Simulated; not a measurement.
# HfTaN2: energies, forces and stress near the listed structure, part 2 of 2

Aim: see how energy, forces, stress and gap of HfTaN2 answer to further strains and shifts, swapped elements. Nothing is relaxed unless a step says so.

DFT PBE, scalar-relativistic, plane waves, PAW.

## (5) Variant: hubbard.sites [{species: Ta, l: d, u_eff: 3.0}], hubbard.double_counting fll, occupations.width 0.05

input.yaml

```yaml
crystal:
  lattice:
    - [1.57773547, 0.9109059984, 5.1066167423]
    - [-1.57773547, 0.9109059984, 5.1066167423]
    - [0.0, -1.8218119966, 5.1066167423]
  atoms:
    - { symbol: W, position: [0.0, 0.0, 0.0] }
    - { symbol: Ta, position: [0.5, 0.5, 0.5] }
    - { symbol: "N", position: [0.250298, 0.250298, 0.250298] }
    - { symbol: "N", position: [0.749702, 0.749702, 0.749702] }
basis:
  ecutwfc: 420
kpoints:
  mp_grid: { grid: [15, 15, 15] }
hamiltonian:
  xc: pbe
  hubbard: { sites: [{ species: Ta, l: d, u_eff: 3.0 }], double_counting: fll }
scf:
  occupations: { method: gaussian, width: 0.05 }
output:
  forces: true
  eigenvalues: true
  stress: true
```

The run is started by

```bash
dft run input.yaml --threads 1 --pin off --max-ram 1331MiB --backend cpu --events-out ev --progress --plain --runs-dir out
```

The program printed:

```text
Warning: RAYON_NUM_THREADS=1 ignored (pool sized by the plan → 1); use --threads N
basis.fft_grid_basis auto: the FFT boxes are laid along the combinations [[1, 0, -1], [0, 1, -1], [0, 0, 1]] of the cell's own vectors, 3.155, 3.155 and 5.422 Å long. The dense box has 24×24×40 points. Along the cell's own vectors, as sized, it would have 40×40×40, 2.78 times as many. Of the 12 symmetry operations that the crystal satisfies within crystal.symmetry.tolerance (time reversal apart; of a slab, those that keep its plane) the dense box along the cell's own vectors carries 12, and the one as laid loses 8 of those. basis.fft_grid_basis: typed keeps the cell's own vectors: state it where this run's energies or levels are differenced outside the engine with another run's, or held beside a run that keeps those vectors.
W: projections on atomic orbitals take those of the free atom [Kr 4d10 4f14] 5s2 5p6 5d4 6s2, of charge +0.00 (hamiltonian.pseudopotentials.projection_atoms); the dataset's partial waves leave at most 6.5e-5 of an orbital's norm unspanned inside its sphere
Ta: projections on atomic orbitals take those of the free atom [Kr 4d10 4f14] 5s2 5p6 5d3 6s2, of charge +0.00 (hamiltonian.pseudopotentials.projection_atoms); the dataset's partial waves leave at most 6.0e-5 of an orbital's norm unspanned inside its sphere
N: projections on atomic orbitals take those of the free atom [He] 2s2 2p3, of charge +0.00 (hamiltonian.pseudopotentials.projection_atoms); the dataset's partial waves leave at most 9.3e-9 of an orbital's norm unspanned inside its sphere
Engine: dft, x86_64-unknown-linux-gnu
Pseudopotentials: kind: paw
Pseudopotential: W, paw, valence charge 14, recommended cutoff 420 eV (normal), W.paw
Pseudopotential: Ta, paw, valence charge 13, recommended cutoff 420 eV (normal), Ta.paw
Pseudopotential: N, paw, valence charge 5, recommended cutoff 420 eV (normal), N.paw
Functional definition: PBE
  parameter kappa = 0.804
  parameter beta = 0.06672455060314922
  exchange = pbe_x(kappa = kappa, mu = beta*pi^2/3)
  correlation = pbe_c(beta = beta)
Crystal: 4 atoms, lattice volume = 44.034 Å³
Basis set: ecut = 420 eV, 839 PW (Γ), FFT grids on a1−a3, a2−a3, a3, exchange–correlation on 48×48×80 points (8 copies of the dense FFT grid, shifted against one another)
Bands: 23, of which v1, the nominal top of the filled ones, is band 19 counted from 1 (18 counted from 0)
Symmetry: 12 space group operations
Space group: R-3m (ITA 166), of the structure as read, at distance tolerance 3.5e-5 Å
k-points: 344 of 3375
Non-local potential: W, projectors of the file, l = 0: 3, l = 1: 2, l = 2: 2, l = 3: 1
Non-local potential: Ta, projectors of the file, l = 0: 3, l = 1: 2, l = 2: 2, l = 3: 1
Non-local potential: N, projectors of the file, l = 0: 2, l = 1: 2, l = 2: 1
PAW form: soft (Blöchl's): semilocal exchange-correlation on the pseudo side does not see the compensation charge
PAW one-centre angular grid: W, 590 points (default); XC on 64 Gauss nodes
PAW one-centre angular grid: Ta, 590 points (default); XC on 64 Gauss nodes
PAW one-centre angular grid: N, 110 points (default); XC on 64 Gauss nodes
Initial density: superposition of atomic densities (chi_scale 0.1, normalization cell, long waves of neutral atoms under a Hubbard term (reshape's long-wave potential 0.09 eV rms, cloud 2.41 Å wide))
Initial wavefunctions: pseudopotential atomic-orbital guess
Functional: x = pbe(κ = 0.804, μ = 0.2195149727645171), c = pbe(β = 0.06672455060314922)
SCF iter   1: F=—  HF=-21085.541165 eV  |F-HF|=—  |Δ(HF+E_count)|=         —  Δρ=1.34e-1  dr2=2.45e1  ethr=3.10e-3  ⟨swp⟩=5.9  Hψ=35127  notcnv=0
preconditioner: auto → Kerker (q_TF=auto, 2.650 Å⁻¹)  [metal: Δε(μ)=0.004 eV  Ē_g=9.900 eV  σ=0.050 eV  W_gap=0.04  n_scr=16 (ndim 8)  ℏωp=25.6 eV  f_vac=0.000  D(μ)=2.05/eV (n_scr^D=22)]
SCF iter   2: F=—  HF=-21082.669529 eV  |F-HF|=—  |Δ(HF+E_count)|=    2.87e0  Δρ=3.72e-2  dr2=8.41e-1  ethr=3.10e-3  ⟨swp⟩=3.0  Hψ=18778  notcnv=0  defer=160
SCF iter   3: F=—  HF=-21082.587140 eV  |F-HF|=—  |Δ(HF+E_count)|=   8.24e-2  Δρ=2.15e-2  dr2=1.37e-1  ethr=2.27e-3  ⟨swp⟩=2.1  Hψ=10295  notcnv=0  defer=162
SCF iter   4: F=—  HF=-21082.568140 eV  |F-HF|=—  |Δ(HF+E_count)|=   1.90e-2  Δρ=5.79e-3  dr2=3.32e-2  ethr=3.70e-4  ⟨swp⟩=2.9  Hψ=14041  notcnv=0  defer=168
SCF iter   5: F=—  HF=-21082.565113 eV  |F-HF|=—  |Δ(HF+E_count)|=   3.03e-3  Δρ=1.90e-3  dr2=2.75e-3  ethr=8.97e-5  ⟨swp⟩=1.9  Hψ=9651  notcnv=0  defer=167
SCF iter   6: F=—  HF=-21082.565143 eV  |F-HF|=—  |Δ(HF+E_count)|=   3.01e-5  Δρ=9.42e-4  dr2=7.93e-4  ethr=7.44e-6  ⟨swp⟩=2.0  Hψ=10774  notcnv=0  defer=167
SCF iter   7: F=—  HF=-21082.565075 eV  |F-HF|=—  |Δ(HF+E_count)|=   6.87e-5  Δρ=1.68e-4  dr2=6.71e-6  ethr=2.14e-6  ⟨swp⟩=2.1  Hψ=9710  notcnv=0  defer=167
SCF iter   8: F=—  HF=-21082.565079 eV  |F-HF|=—  |Δ(HF+E_count)|=   4.24e-6  Δρ=5.61e-5  dr2=1.38e-6  ethr=1.81e-8  ⟨swp⟩=2.0  Hψ=13415  notcnv=0  defer=165
SCF iter   9: F=—  HF=-21082.565079 eV  |F-HF|=—  |Δ(HF+E_count)|=   1.62e-7  Δρ=1.31e-5  dr2=1.19e-7  ethr=3.72e-9  ⟨swp⟩=2.3  Hψ=11622  notcnv=0  defer=165
SCF iter  10: F=-21082.565079 eV  HF=-21082.565079 eV  |F-HF|=2.88e-9  |Δ(HF+E_count)|=   1.55e-8  Δρ=2.16e-6  dr2=3.97e-9  ethr=2.70e-10  ⟨swp⟩=7.2  Hψ=29577  notcnv=0
SCF 1 converged in 10 iterations: F = -21082.565079 eV  dr2 = 3.97e-9
SCF converged after 10 iterations
Free energy (F): -21082.565079 eV
Harris-Foulkes:  -21082.565079 eV  (|F-HF|=2.88e-9)
Internal energy: -21082.561854 eV  (E = F + TS)
E sigma→0 (E₀):  -21082.563466 eV
Entropy (-TS):   -0.003225 eV (-0.806 meV/atom)
Fermi energy:    21.139597 eV
--- Per-component energies (eV) ---
  E_band       = -127.897786
  E_kinetic    = 1078.713067
  E_local      = -1355.275612  (includes V_loc(G=0)·N_el)
  E_nonlocal   = 105.294715
  E_hartree    = 456.922166
  E_xc         = -605.462578
  E_vxc        = -595.709055  (∫ρ·V_xc dr)
  E_hubbard    = 3.434510  (on-site DFT+U / exact-exchange correction)
  E_vhub       = 1.339090  (the Hubbard potential's part of the band-sum identity)
  E_paw        = -17213.414152  (= ΣΔE_a)
  E_vpaw       = -276.105389  (= ΣTr[D̂ρ^β])
  E_aug_tail   = 0.000243  (compensation charges beyond the density's cutoff)
  E_ewald      = -3552.774215
  E_smearing   = -0.003225  (= −TS)
  E_closure    = -0.000000  (closes the sum)
  Σ components = -21082.565079   (vs F -21082.565079, Δ=0.00e0)
--- Forces (eV/Å), atoms counted from 1 ---
  atom   1  W     -0.00000000     0.00000000    -0.00000000
  atom   2  Ta    -0.00000000     0.00000000    -0.00000000
  atom   3  N      0.00000000     0.00000000     0.08442917
  atom   4  N     -0.00000000    -0.00000000    -0.08442917
  max |Σ_I F_I| component: 1.30e-18 eV/Å
--- Stress (GPa, compression-positive) ---
      -11.637523       0.000000       0.000000
        0.000000     -11.637523      -0.000000
       -0.000000      -0.000000     -13.796589
  P = ⅓ Tr σ = -12.3572 GPa (-123.572 kbar)
--- Band table (eV; the first three rows and the last of 344) ---
  k-point 0: bands = ["-54.4751", "-48.8466", "-18.8302", "-18.5721", "-18.5721", "-15.4302", "-15.1433", "-15.1433", "2.4455", "5.2172", "10.9004", "13.6492", "13.6492", "17.3143", "17.3143", "17.3682", "18.5798", "18.5798", "18.7080", "20.7084", "20.7084", "22.0773", "22.3705"]
  k-point 1: bands = ["-54.4743", "-48.8454", "-18.8259", "-18.5887", "-18.5758", "-15.4271", "-15.1675", "-15.1486", "2.5328", "5.1642", "11.0255", "13.6978", "13.7059", "16.6550", "17.0291", "17.0492", "18.5967", "18.9039", "18.9984", "20.8473", "21.2164", "22.0987", "22.3308"]
  k-point 2: bands = ["-54.4721", "-48.8420", "-18.8137", "-18.6354", "-18.5865", "-15.4182", "-15.2350", "-15.1635", "2.7814", "5.0271", "11.3661", "13.8327", "13.8507", "15.4625", "16.4575", "16.5301", "18.5030", "19.5215", "19.6154", "21.2399", "21.5271", "22.0323", "22.2543"]
  k-point 343: bands = ["-54.4750", "-48.8452", "-18.8053", "-18.5889", "-18.5756", "-15.4642", "-15.1673", "-15.1491", "3.6387", "3.7412", "13.3314", "13.4888", "14.5962", "14.8052", "15.1012", "15.2212", "19.1678", "19.7248", "19.7566", "20.7358", "20.9090", "21.1255", "23.3233"]
Occupation matrices written to <dir>
```

Run time: 22 s. Hardware: 1 thread of an x86-64 CPU, shared host; peak memory 0.85 GiB.

```tsv
run	ending	energy change	pressure (GPa)	gap (eV)	force (eV/Å)	cycles	time
step 4	converged	0	-13.6	0.00	0.02	6	12 s
variant	converged	+863.9 meV/atom (σ→0) (U changed: no physical gain or loss)	-12.4	0.00	0.08	10	22 s
```

Changing the Hubbard U and smearing moves the energy by +863.9 meV/atom (σ→0 values), and the pressure goes from -13.6 to -12.4 GPa and the largest force goes from 0.02 to 0.08 eV/Å. The U term adds an energy of its own, so the shift says nothing about which run is better.

## (6) All points side by side

This closing draws on all 2 parts.

| step | case | energy (meV/atom) | pressure (GPa) | largest force (eV/Å) | gap on the mesh (eV) |
| --- | --- | --- | --- | --- | --- |
| 2 | a distortion of lower symmetry | +0.0 | 45.0 | 1.46 | 0.00 |
| 4 | substitution of an element, cell strained: Hf → W | n/a | -13.6 | 0.02 | 0.00 |

Energies are counted from step 2, with the smearing taken to zero. Other atoms or functionals have another zero of energy (n/a). A gap of 0.00 means none on the mesh at this level.

What this shows: Spin-orbit coupling is left out for Hf, Ta, W. The final runs have no spin polarisation, so no magnetic state was tried and one may lie lower.
